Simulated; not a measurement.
Geometry optimisation, DFT PBE-D3(BJ), scalar-relativistic, plane waves, PAW.

Input file:

```yaml
accuracy: low
crystal:
  lattice:
    - [5.3485, 0.0, 0.0]
    - [0.0, 5.3485, 0.0]
    - [0.0, 0.0, 16.011375]
  atoms:
    - { symbol: Ca, position: [0.0, 0.0, 0.0624556] }
    - { symbol: F, position: [0.25, 0.75, 0.3129884] }
    - { symbol: F, position: [0.25, 0.25, 0.3129884] }
    - { symbol: Ca, position: [0.0, 0.5, 0.2294775] }
    - { symbol: F, position: [0.25, 0.25, 0.1459665] }
    - { symbol: F, position: [0.25, 0.75, 0.1459665] }
    - { symbol: Ca, position: [0.5, 0.0, 0.2294775] }
    - { symbol: F, position: [0.75, 0.75, 0.1459665] }
    - { symbol: F, position: [0.75, 0.25, 0.1459665] }
    - { symbol: Ca, position: [0.5, 0.5, 0.0624556] }
    - { symbol: F, position: [0.75, 0.25, 0.3129884] }
    - { symbol: F, position: [0.75, 0.75, 0.3129884] }
    - { symbol: Cu, position: [0.3839543, 0.0550643, 0.4210366], spin: 1.0 }
magnetization:
  spin_polarized: true
basis:
  ecutwfc: 420.0
kpoints:
  mp_grid: { grid: [2, 2, 1] }
hamiltonian:
  xc: pbe
  dispersion: d3bj
  pseudopotentials: { kind: paw, paw: { folder: soft_1 } }
scf:
  occupations: { method: fermi_dirac, width: 0.02 }
  lower_state_search: "off"
relax:
  f_tol: 0.08
  max_steps: 25
  adjacent_minimum: "off"
  constraints: [{ sites: [0, 9] }]
```

Run as:

```bash
$ dft run input.yaml --threads 2 --pin off --max-ram 5120MiB --backend cpu --events-out ev --progress --plain --runs-dir out
```

Question: Where does it end, and by what steps?

Answer: It did not converge within its limit. Limits of this set-up: coarse k mesh, thin slab, slab without dipole correction, low accuracy level. After 24 steps the energy has fallen by 4.839 eV; F5 moved furthest, 2.43 Å. Parted: F3–Cu13 (2.14 → 4.05 Å), Ca4–F5 (2.32 → 4.84 Å), Ca4–F9 (2.32 → 3.24 Å), F5–Ca7 (2.32 → 4.05 Å). Joined: Ca1–F3 (4.43 → 2.57 Å), F2–Cu13 (2.48 → 2.13 Å), F3–Ca10 (4.43 → 2.55 Å), F11–Cu13 (2.81 → 2.15 Å).

| step | energy less start (eV) | largest force component (eV/Å) | accepted |
| --- | --- | --- | --- |
| 0 | 0.0000 | 3.596 | yes |
| 1 | -1.6573 | 2.408 | yes |
| 2 | -2.6831 | 0.720 | yes |
| 3 | -2.8459 | 0.431 | yes |
| 4 | -2.9508 | 0.258 | yes |
| 5 | -3.0081 | 0.282 | yes |
| 6 | -3.0381 | 0.226 | yes |
| 7 | -3.0914 | 0.326 | yes |
| 8 | -3.1602 | 0.392 | yes |
| 9 | -3.2938 | 0.336 | yes |
| 10 | -3.4385 | 0.400 | yes |
| 11 | -3.5959 | 0.461 | yes |
| 12 | -3.7524 | 0.446 | yes |
| 13 | -3.9497 | 0.424 | yes |
| 14 | -4.1336 | 0.360 | yes |
| 15 | -4.3006 | 0.313 | yes |
| 16 | -4.4292 | 0.258 | yes |
| 17 | -4.5421 | 0.192 | yes |
| 18 | -4.6020 | 0.212 | yes |
| 19 | -4.6616 | 0.220 | yes |
| 20 | -4.7045 | 0.336 | yes |
| 21 | -4.7464 | 0.254 | yes |
| 22 | -4.8071 | 0.237 | yes |
| 23 | -4.8098 | 0.564 | yes |
| 24 | -4.8390 | 0.155 | yes |

```xyz
13
Lattice="5.3485 0.0000 0.0000 0.0000 5.3485 0.0000 0.0000 0.0000 16.0114" Properties=species:S:1:pos:R:3
Ca 0.000 0.000 1.000
F 1.792 4.128 5.157
F 1.205 1.489 2.716
Ca 0.106 2.813 4.272
F 1.465 1.201 -0.086
F 1.489 4.160 2.044
Ca 2.811 0.018 3.548
F 4.144 3.881 2.082
F 3.882 1.218 1.933
Ca 2.674 2.674 1.000
F 3.516 1.786 4.869
F 4.588 4.715 4.654
Cu 2.782 0.316 6.253
```

Run time: 4.6 min on 2 threads of Arm Neoverse V1, with other jobs on the host, peak memory 0.82 GiB.
